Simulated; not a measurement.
# LaInO3: lattice vibrations and screening, part 2 of 4

The task, for LaInO3: relax the cell, tighten the relaxation for response calculations and compute the phonons at Γ and, if it has a gap, its response to an electric field.

DFT PBE, scalar-relativistic, plane waves, PAW. The steps go on from the part before.

## 4. Full relaxation

Contents of input.yaml:

```yaml
crystal:
  lattice:
    - [6.0147158239, 0.0, 0.0]
    - [0.0, 8.3425806724, 0.0]
    - [0.0, 0.0, 5.7605171652]
  atoms:
    - { symbol: La, position: [0.9437718261, 0.25, 0.0179556913] }
    - { symbol: La, position: [0.5562281739, 0.75, 0.5179556913] }
    - { symbol: La, position: [0.4437718261, 0.25, 0.4820443087] }
    - { symbol: La, position: [0.0562281739, 0.75, 0.9820443087] }
    - { symbol: In, position: [0.0, 0.0, 0.5] }
    - { symbol: In, position: [0.5, 0.0, 0.0] }
    - { symbol: In, position: [0.5, 0.5, 0.0] }
    - { symbol: In, position: [0.0, 0.5, 0.5] }
    - { symbol: O, position: [0.0500489923, 0.25, 0.6199044932] }
    - { symbol: O, position: [0.4499510077, 0.75, 0.1199044932] }
    - { symbol: O, position: [0.5500489923, 0.25, 0.8800955068] }
    - { symbol: O, position: [0.9499510077, 0.75, 0.3800955068] }
    - { symbol: O, position: [0.1973978156, 0.0631174208, 0.1949462298] }
    - { symbol: O, position: [0.3026021844, 0.9368825792, 0.6949462298] }
    - { symbol: O, position: [0.6973978156, 0.4368825792, 0.3050537702] }
    - { symbol: O, position: [0.8026021844, 0.5631174208, 0.8050537702] }
    - { symbol: O, position: [0.8026021844, 0.9368825792, 0.8050537702] }
    - { symbol: O, position: [0.6973978156, 0.0631174208, 0.3050537702] }
    - { symbol: O, position: [0.3026021844, 0.5631174208, 0.6949462298] }
    - { symbol: O, position: [0.1973978156, 0.4368825792, 0.1949462298] }
basis:
  ecutwfc: 420
kpoints:
  mp_grid: { grid: [4, 4, 4] }
hamiltonian:
  xc: pbe
scf:
  occupations: { method: gaussian, width: 0.02 }
output:
  forces: true
  stress: true
  eigenvalues: true
  write_density: true
  write_potential: true
  elf: true
  volumetric_format: npy
relax:
  adjacent_minimum: "off"
  f_tol: 0.005
  max_steps: 80
  cell: { stress_tol: 0.05 }
```

On the command line:

```bash
> dft run input.yaml --threads 8 --pin off --max-ram 22528MiB --backend cpu --events-out ev --progress --plain --runs-dir out
```

Standard output:

```text
Warning: RAYON_NUM_THREADS=8 ignored (pool sized by the plan → 8); use --threads N
Engine: dft, x86_64-unknown-linux-gnu
Pseudopotentials: kind: paw
Pseudopotential: La, paw, valence charge 11, recommended cutoff 420 eV (normal), La.paw
Pseudopotential: In, paw, valence charge 13, recommended cutoff 420 eV (normal), In.paw
Pseudopotential: O, paw, valence charge 6, recommended cutoff 420 eV (normal), O.paw
Functional definition: PBE
  parameter kappa = 0.804
  parameter beta = 0.06672455060314922
  exchange = pbe_x(kappa = kappa, mu = beta*pi^2/3)
  correlation = pbe_c(beta = beta)
Crystal: 20 atoms, lattice volume = 289.053 Å³
Basis set: ecut = 420 eV, 5641 PW (Γ), exchange–correlation on 90×120×80 points (8 copies of the dense FFT grid, shifted against one another)
Bands: 104, of which v1, the nominal top of the filled ones, is band 84 counted from 1 (83 counted from 0)
Symmetry: 8 space group operations
Space group: Pnma (ITA 62), of the structure as read, at distance tolerance 6.6e-5 Å
k-points: 27 of 64
Non-local potential: La, projectors of the file, l = 0: 3, l = 1: 2, l = 2: 2, l = 3: 3
Non-local potential: In, projectors of the file, l = 0: 2, l = 1: 2, l = 2: 2, l = 3: 2
Non-local potential: O, projectors of the file, l = 0: 2, l = 1: 2, l = 2: 1
PAW form: soft (Blöchl's): semilocal exchange-correlation on the pseudo side does not see the compensation charge
PAW one-centre angular grid: La, 590 points (default); XC on 64 Gauss nodes
PAW one-centre angular grid: In, 590 points (default); XC on 64 Gauss nodes
PAW one-centre angular grid: O, 110 points (default); XC on 64 Gauss nodes
Initial density: superposition of atomic densities (neutral atoms: chi_scale 0, normalization atom), corrected by the library's trained network
Initial wavefunctions: pseudopotential atomic-orbital guess
Functional: x = pbe(κ = 0.804, μ = 0.2195149727645171), c = pbe(β = 0.06672455060314922)
SCF iter   1: F=—  HF=-54221.020588 eV  |F-HF|=—  |Δ(HF+E_count)|=         —  Δρ=2.25e-3  dr2=8.13e-3  ethr=1.77e-3  ⟨swp⟩=5.0  Hψ=11117  notcnv=0  defer=5
preconditioner: auto → Resta (q_TF=auto, 2.492 Å⁻¹)  ε∞=5.4  [insulator: Δε(μ)=2.744 eV  Ē_g=13.141 eV  σ=0.020 eV  W_gap=1.00  n_scr=78 (ndim 8)  ℏωp=27.6 eV  f_vac=0.000  D(μ)=0.00/eV (n_scr^D=0)  ε∞_Penn≈5.4]
SCF iter   2: F=—  HF=-54221.023521 eV  |F-HF|=—  |Δ(HF+E_count)|=   2.93e-3  Δρ=1.29e-3  dr2=2.04e-3  ethr=4.84e-6  ⟨swp⟩=2.9  Hψ=5907  notcnv=0  defer=288
SCF iter   3: F=—  HF=-54221.025089 eV  |F-HF|=—  |Δ(HF+E_count)|=   1.57e-3  Δρ=6.11e-4  dr2=9.96e-4  ethr=1.22e-6  ⟨swp⟩=2.0  Hψ=4643  notcnv=0  defer=288
SCF iter   4: F=—  HF=-54221.025136 eV  |F-HF|=—  |Δ(HF+E_count)|=   4.71e-5  Δρ=1.01e-4  dr2=3.26e-5  ethr=5.93e-7  ⟨swp⟩=2.0  Hψ=3449  notcnv=0  defer=288
SCF iter   5: F=—  HF=-54221.024801 eV  |F-HF|=—  |Δ(HF+E_count)|=   3.35e-4  Δρ=4.06e-5  dr2=4.30e-6  ethr=1.94e-8  ⟨swp⟩=2.5  Hψ=4687  notcnv=0  defer=288
SCF iter   6: F=—  HF=-54221.024803 eV  |F-HF|=—  |Δ(HF+E_count)|=   1.50e-6  Δρ=2.84e-5  dr2=1.98e-6  ethr=2.56e-9  ⟨swp⟩=2.0  Hψ=4650  notcnv=0  defer=288
SCF iter   7: F=—  HF=-54221.024803 eV  |F-HF|=—  |Δ(HF+E_count)|=   2.01e-7  Δρ=6.17e-6  dr2=1.02e-7  ethr=1.18e-9  ⟨swp⟩=2.0  Hψ=4464  notcnv=0  defer=288
SCF iter   8: F=-54221.024803 eV  HF=-54221.024803 eV  |F-HF|=3.38e-9  |Δ(HF+E_count)|=   1.24e-7  Δρ=1.03e-6  dr2=3.45e-9  ethr=5.95e-11  ⟨swp⟩=14.6  Hψ=20436  notcnv=0
SCF 1 converged in 8 iterations: F = -54221.024803 eV  dr2 = 3.45e-9
relax step   1: F+E_penalty+E_count = -54221.02480269 eV  Δ(F+E_penalty+E_count) = +0.000e0 eV  max|allowed force component| = 2.983e-2 eV/Å  Δτ_max = 0.0000 Å  P = +0.131 GPa  Ω = 289.053 Å³  (8 SCF iters, dr2 threshold 1.00e-7 eV, accepted)
[... 14 lines left out ...]
relax step   2: F+E_penalty+E_count = -54221.02107466 eV  Δ(F+E_penalty+E_count) = +3.728e-3 eV  max|allowed force component| = 8.375e-2 eV/Å  Δτ_max = 0.0153 Å  P = -0.189 GPa  Ω = 289.722 Å³  energy of the carried Pulay correction = -2.319e-3 eV  (7 SCF iters, dr2 threshold 1.51e-7 eV, rejected (line search))
[... 13 lines left out ...]
relax step   3: F+E_penalty+E_count = -54221.02475483 eV  Δ(F+E_penalty+E_count) = +4.786e-5 eV  max|allowed force component| = 8.830e-3 eV/Å  Δτ_max = 0.0063 Å  P = -0.019 GPa  Ω = 289.359 Å³  energy of the carried Pulay correction = -1.061e-3 eV  (9 SCF iters, accepted)
[... 12 lines left out ...]
relax step   4: F+E_penalty+E_count = -54221.02529358 eV  Δ(F+E_penalty+E_count) = -5.388e-4 eV  max|allowed force component| = 6.343e-3 eV/Å  Δτ_max = 0.0024 Å  P = +0.040 GPa  Ω = 289.209 Å³  energy of the carried Pulay correction = -5.432e-4 eV  (7 SCF iters, dr2 threshold 4.87e-9 eV, accepted)
[... 11 lines left out ...]
relax step   5: F+E_penalty+E_count = -54221.02500916 eV  Δ(F+E_penalty+E_count) = +2.844e-4 eV  max|allowed force component| = 1.455e-3 eV/Å  Δτ_max = 0.0013 Å  P = +0.005 GPa  Ω = 289.302 Å³  energy of the carried Pulay correction = -8.652e-4 eV  (7 SCF iters, dr2 threshold 2.51e-9 eV, accepted)
[... 8 lines left out ...]
relax step   6: F+E_penalty+E_count = -54221.02565455 eV  Δ(F+E_penalty+E_count) = -6.454e-4 eV  max|allowed force component| = 1.461e-3 eV/Å  Δτ_max = 0.0000 Å  P = +0.010 GPa  Ω = 289.302 Å³  stress off target by 1.92e-2 GPa  SCF on the basis re-selected at this cell (its energy is not comparable with the rows above)  (4 SCF iters)
basis re-selected at this cell: Δ(F+E_penalty+E_count) = -6.454e-4 eV, ΔP = +0.005 GPa vs the last step (what re-selecting the basis moved, of the pressure what is left beyond the Pulay correction that the steps carried, after the strain that the cell walked since its last selection, with what the two solves' SCF thresholds leave and, on support functions, any second-order correction that the steps lacked; it is no measure of the basis error at this ecutwfc). This SCF's stress stands 1.92e-2 GPa from its target on what of the cell is left free (relax.cell.stress_tol is 5.00e-2 GPa) and its largest allowed force component is 1.46e-3 eV/Å (relax.f_tol is 5.00e-3 eV/Å): within both
SCF converged after 4 iterations
Free energy (F): -54221.025655 eV
Harris-Foulkes:  -54221.025655 eV  (|F-HF|=4.22e-10)
Internal energy: -54221.025655 eV  (E = F + TS)
E sigma→0 (E₀):  -54221.025655 eV
Fermi energy:    10.831250 eV
--- Per-component energies (eV) ---
  E_band       = 37.989481
  E_kinetic    = 3849.153053
  E_local      = -9120.636652  (includes V_loc(G=0)·N_el)
  E_nonlocal   = 2446.129177
  E_hartree    = 3457.388071
  E_xc         = -2302.661460
  E_vxc        = -2117.162630  (∫ρ·V_xc dr)
  E_paw        = -40207.448556  (= ΣΔE_a)
  E_vpaw       = -1934.298411  (= ΣTr[D̂ρ^β])
  E_aug_tail   = 0.028933  (compensation charges beyond the density's cutoff)
  E_ewald      = -12342.978221
  E_smearing   = -0.000000  (= −TS)
  E_closure    = -0.000000  (closes the sum)
  Σ components = -54221.025655   (vs F -54221.025655, Δ=0.00e0)
--- Forces (eV/Å), atoms counted from 1 ---
  atom   1  La    -0.00063320     0.00000000    -0.00146100
  atom   2  La     0.00063320     0.00000000    -0.00146100
  atom   3  La    -0.00063320     0.00000000     0.00146100
  atom   4  La     0.00063320     0.00000000     0.00146100
  atom   5  In     0.00000000     0.00000000     0.00000000
  atom   6  In    -0.00000000     0.00000000    -0.00000000
  atom   7  In     0.00000000    -0.00000000     0.00000000
  atom   8  In    -0.00000000    -0.00000000    -0.00000000
  atom   9  O     -0.00025788     0.00000000     0.00110936
  atom  10  O      0.00025788     0.00000000     0.00110936
  atom  11  O     -0.00025788     0.00000000    -0.00110936
  atom  12  O      0.00025788     0.00000000    -0.00110936
  atom  13  O     -0.00031359    -0.00046672    -0.00068618
  atom  14  O      0.00031359     0.00046672    -0.00068618
  atom  15  O     -0.00031359     0.00046672     0.00068618
  atom  16  O      0.00031359    -0.00046672     0.00068618
  atom  17  O      0.00031359     0.00046672     0.00068618
  atom  18  O     -0.00031359    -0.00046672     0.00068618
  atom  19  O      0.00031359    -0.00046672    -0.00068618
  atom  20  O     -0.00031359     0.00046672    -0.00068618
  max |Σ_I F_I| component: 1.25e-18 eV/Å
--- Stress (GPa, compression-positive) ---
       -0.003866       0.000000       0.000000
        0.000000       0.019233       0.000000
        0.000000       0.000000       0.013739
  P = ⅓ Tr σ = 0.0097 GPa (0.097 kbar)
--- Band table (eV; the first three rows and the last of 27) ---
  k-point 0: bands = ["-20.4178", "-20.3912", "-20.3420", "-20.3218", "-7.6838", "-7.4757", "-7.4289", "-7.4058", "-7.3671", "-7.1039", "-6.9608", "-6.9516", "-6.7746", "-6.6441", "-6.4455", "-6.4299", "-4.2825", "-4.2506", "-4.2298", "-4.2015", "-4.0796", "-3.9313", "-3.7059", "-3.6980", "-3.6246", "-3.5081", "-3.0826", "-2.9218", "-2.9217", "-2.9182", "-2.9149", "-2.6984", "-2.6615", "-2.6609", "-2.6381", "-2.6174", "-2.6063", "-2.6029", "-2.5934", "-2.5811", "-2.5770", "-2.5754", "-2.5698", "-2.3589", "-2.2152", "-1.6237", "-1.5285", "-1.4927", "3.6089", "4.6310", "5.8025", "5.8982", "6.1563", "6.3444", "6.4524", "6.5899", "6.8584", "7.0409", "7.2945", "7.5166", "7.7522", "7.9745", "8.0018", "8.0740", "8.0837", "8.3135", "8.3474", "8.3791", "8.4032", "8.4565", "8.4965", "8.5622", "8.5724", "8.6959", "8.7525", "8.7886", "8.9809", "8.9905", "9.0583", "9.1359", "9.1441", "9.2143", "9.3067", "9.4679", "12.1946", "14.2533", "14.2619", "14.2867", "14.3098", "14.3414", "14.3625", "14.3949", "14.4179", "14.4260", "14.4440", "14.4547", "14.4686", "14.4687", "14.4840", "14.4887", "14.5220", "14.5259", "14.5306", "14.5633"]
[... 3 lines left out ...]
--- Relaxed structure (5 steps of the walk, 4 accepted, 1 SCFs on fresh bases) ---
  F+E_penalty+E_count = -54221.02565455 eV   max|allowed force component| = 1.461e-3 eV/Å   (the final SCF, on the basis selected at the relaxed cell)
  cell:  # Å, volume = 289.3021 Å³
    - [6.008447814071657, 0.0, 0.0]
    - [0.0, 8.345107195852016, 0.0]
    - [0.0, 0.0, 5.769755372140672]
  atoms:
    - { symbol: La, position: [0.944721476921299, 0.25, 0.017080647807657594] }
    - { symbol: La, position: [0.5552785230787012, 0.75, 0.5170806478076575] }
    - { symbol: La, position: [0.44472147692129893, 0.25, 0.48291935219234233] }
    - { symbol: La, position: [0.055278523078701056, 0.75, 0.9829193521923423] }
    - { symbol: In, position: [9.688881150383135e-21, -1.8035579494368547e-37, 0.5] }
    - { symbol: In, position: [0.5000000000000001, 7.214231797747419e-37, -6.587442576551227e-21] }
    - { symbol: In, position: [0.5000000000000001, 0.5, -6.587442576551227e-21] }
    - { symbol: In, position: [9.688881150383135e-21, 0.5, 0.5] }
    - { symbol: O, position: [0.04997455150457232, 0.25, 0.6190216635920646] }
    - { symbol: O, position: [0.45002544849542775, 0.75, 0.1190216635920647] }
    - { symbol: O, position: [0.5499745515045723, 0.25, 0.880978336407935] }
    - { symbol: O, position: [0.9500254484954276, 0.75, 0.3809783364079352] }
    - { symbol: O, position: [0.19728594617556364, 0.06314082901993016, 0.19508631923557526] }
    - { symbol: O, position: [0.3027140538244364, 0.93685917098007, 0.6950863192355752] }
    - { symbol: O, position: [0.6972859461755636, 0.4368591709800698, 0.30491368076442477] }
    - { symbol: O, position: [0.8027140538244365, 0.5631408290199301, 0.8049136807644247] }
    - { symbol: O, position: [0.8027140538244365, 0.93685917098007, 0.8049136807644247] }
    - { symbol: O, position: [0.6972859461755636, 0.06314082901993016, 0.30491368076442477] }
    - { symbol: O, position: [0.3027140538244364, 0.5631408290199301, 0.6950863192355752] }
    - { symbol: O, position: [0.19728594617556364, 0.4368591709800698, 0.19508631923557526] }
```

Run time: 64 s. Hardware: 8 threads of Intel Xeon Platinum 8259CL at 2.50GHz (Skylake/Cascade Lake), shared host; peak memory 2.1 GiB.

Relaxation path:

| step | energy from step 1 (eV/cell) | largest force component (eV/Å) | pressure (GPa) | volume (Å³) |
| --- | --- | --- | --- | --- |
| 1 | 0.0000 | 0.0298 | 0.13 | 289.05 |
| 2 | 0.0037 | 0.0838 | -0.19 | 289.72 |
| 3 | 0.0000 | 0.0088 | -0.02 | 289.36 |
| 4 | -0.0005 | 0.0063 | 0.04 | 289.21 |
| 5 | -0.0002 | 0.0015 | 0.00 | 289.30 |
| 6 | -0.0009 | 0.0015 | 0.01 | 289.30 |

Step 1 is the start. Step 6 repeats the geometry before it on a plane-wave basis chosen anew for that cell, so its energy need not be comparable with the rows above. Step 2 was tried and not accepted.

|  | before | after | change |
| --- | --- | --- | --- |
| a (Å) | 6.015 | 6.008 | -0.1 % |
| b (Å) | 8.343 | 8.345 | 0.0 % |
| c (Å) | 5.761 | 5.770 | +0.2 % |
| volume (Å³/atom) | 14.45 | 14.47 | +0.1 % |
| shortest distance (Å) | 2.185 | 2.186 | 0.0 % |
| space group (0.01 Å) | Pnma | Pnma | same |

Forces and stress were held to the start's 8 operations: a distortion of lower symmetry was not tested.

Density in a lattice plane of the grid's cell (edges 6.01 and 5.77 Å, at 0.250 of the third edge), which holds La and O.

Ten even steps from ' ' (0.03 e/Å³) to '@' (6.90 e/Å³):
```
::::..                ..==++++::..    ....::::::
....                  --##@@@@++..      ....::::
..                    --**@@%%==..          ....
                      ..--====::                
......                  ......                  
--====::                                      ..
##@@%%==..          ......                    --
##@@%%==..      ....::::....                ..--
==++++::..    ....::::::::::..                ..
........      ..::::::::::::..                  
              ..::::::::::::..                  
                ..::::::::....                  
                  ....::....                    
                                                
                                                
                                                
....                                    ......::
::....                                  ..::::::
::::..                                ..::::::::
::::..                  ......        ..::::::..
```
Columns run along the first of these edges and rows up along the second, over one cell in 24 and 20 even steps from the bottom left corner. Atoms in the plane (fractional): La at (0.94, 0.02), La at (0.44, 0.48), O at (0.05, 0.62), O at (0.55, 0.88).

ELF in the same plane.

Ten even steps from '0' (0.01) to '9' (0.87):
```
699720002589988973379854
997410003689746995259998
642100002689756996125777
233331001479999985101122
788874100135788874100135
999985101222233321001479
857996115777642100002689
746995258988887410003689
988983389854699720002589
899852498500389830000258
676521488500489720000025
222100379876898410000001
000000148999985100000000
000000014788751000000000
210000000233210000000233
841000000000000000014789
985100000000000000148999
898400000001222100379877
489720000125666420489511
389830000368999851489500
```
Columns run along the first of these edges and rows up along the second, over one cell in 24 and 20 even steps from the bottom left corner. Atoms in the plane (fractional): La at (0.94, 0.02), La at (0.44, 0.48), O at (0.05, 0.62), O at (0.55, 0.88).

Both are smooth fields of the valence electrons: close to the nuclei they are not physical.

Outside the cores ELF peaks at 0.84 in the shell around O, 0.6 Å from O.

(Part 2 of 4 ends here.)
